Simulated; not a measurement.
# Si5Ni9O: the cost of one run

Computed with an electronic-structure code (DFT PBEsol, scalar-relativistic, plane waves, PAW, unless a step's input says otherwise).

2 further runs of the same task are left out: 2 set aside as unsound or not needed.

**1. Starting point**

Symmetry: P3m1, No. 156, trigonal system. The conventional cell has a = 3.868 Å, b = 3.868 Å, c = 26.834 Å, α = 90.00°, β = 90.00°, γ = 120.00°. Si (site symmetry 3m) is surrounded by 7 Ni at 2.23 to 2.55 Å. Around Ni (site symmetry 3m) lie 4 Si at 2.23 to 2.46 Å and 3 Ni at 2.55 Å. Ni (site symmetry 3m) has 7 Ni at 2.46 to 2.55 Å and 6 Si at 2.55 Å in its first shell of neighbours. Si (site symmetry 3m) is surrounded by 11 Ni at 2.23 to 2.55 Å. Ni (site symmetry 3m) is surrounded by 5 Si at 2.23 to 2.46 Å and 6 Ni at 2.55 Å. Ni (site symmetry 3m) is surrounded by 8 Ni at 2.46 to 2.56 Å and 6 Si at 2.54 to 2.55 Å. Si (site symmetry 3m) is surrounded by 11 Ni at 2.23 to 2.59 Å. Ni (site symmetry 3m) has 5 Si at 2.23 to 2.48 Å and 6 Ni at 2.56 Å in its first shell of neighbours. Only part of the 14 independent sites is listed.

As a file:

```
Si Ni
1.0
     3.86846    0.00000    0.00000
    -1.93423    3.35019    0.00000
     0.00000    0.00000   26.83397
Si Ni
5 9
Direct
  0.66667 0.33333 0.31676
  0.33333 0.66667 0.40838
  0.66667 0.33333 0.49898
  0.33333 0.66667 0.59165
  0.66667 0.33333 0.67648
  0.33333 0.66667 0.31676
  0.00000 0.00000 0.36257
  0.66667 0.33333 0.40838
  0.00000 0.00000 0.45419
  0.33333 0.66667 0.50067
  0.00000 0.00000 0.54758
  0.66667 0.33333 0.59026
  0.00000 0.00000 0.64263
  0.33333 0.66667 0.68051
```

Planes are indexed in the bulk's conventional cell (P6_3/mmc (No. 194)), a = 3.868 Å, b = 3.868 Å, c = 4.917 Å, α = 90.00°, β = 90.00°, γ = 120.00°.

This (001) slab, 9.8 Å thick as cut, with 17 Å of vacuum; its outer planes are SiNi (top) and SiNi (bottom), was relaxed beforehand with its lower half held: -55357.3529 eV, work function 4.45 eV (top face), 4.69 eV (bottom face), dipole along +c 0.018 e·Å per cell.

**2. O put at a top (Ni) site**

Input file input.yaml:

```yaml
crystal:
  lattice:
    - [3.8684636244, 0.0, 0.0]
    - [-1.9342318122, 3.3501877723, 0.0]
    - [0.0, 0.0, 28.8339704999]
  atoms:
    - { symbol: Si, position: [0.6666666667, 0.3333333333, 0.2947911735] }
    - { symbol: Ni, position: [0.3333333333, 0.6666666667, 0.2947911735] }
    - { symbol: Ni, position: [0.0, 0.0, 0.3374230515] }
    - { symbol: Si, position: [0.3333333333, 0.6666666667, 0.3800549294] }
    - { symbol: Ni, position: [0.6666666667, 0.3333333333, 0.3800549294] }
    - { symbol: Ni, position: [0.0, 0.0, 0.4226868075] }
    - { symbol: Si, position: [0.6666666667, 0.3333333333, 0.464366614] }
    - { symbol: Ni, position: [0.3333333333, 0.6666666667, 0.4659437071] }
    - { symbol: Ni, position: [0.0, 0.0, 0.5096023645] }
    - { symbol: Si, position: [0.3333333333, 0.6666666667, 0.5506112755] }
    - { symbol: Ni, position: [0.6666666667, 0.3333333333, 0.5493205914] }
    - { symbol: Ni, position: [0.0, 0.0, 0.598053411] }
    - { symbol: Si, position: [0.6666666667, 0.3333333333, 0.629555179] }
    - { symbol: Ni, position: [0.3333333333, 0.6666666667, 0.6333088673] }
    - { symbol: O, position: [0.3333333333, 0.6666666667, 0.6992033649] }
basis:
  ecutwfc: 420
kpoints:
  mp_grid: { grid: [9, 9, 1] }
hamiltonian:
  xc: pbesol
scf:
  occupations: { method: gaussian, width: 0.1 }
output:
  forces: true
  eigenvalues: true
relax:
  adjacent_minimum: "off"
  f_tol: 0.03
  max_steps: 70
  constraints: [{ sites: [0, 1, 2, 3, 4, 5] }]
efield:
  axis: 3
  dipole_correction: true
  ramp_width: 0.04
```

Command:

```console
> dft run input.yaml --threads 4 --pin off --max-ram 10240MiB --backend cpu --events-out ev --progress --plain --runs-dir out
```

Q: Estimate wall time and peak memory on 4 threads of AMD EPYC 7R43 (Zen 3), shared host.

About 2.7 min, with a peak of 1.4 GiB.
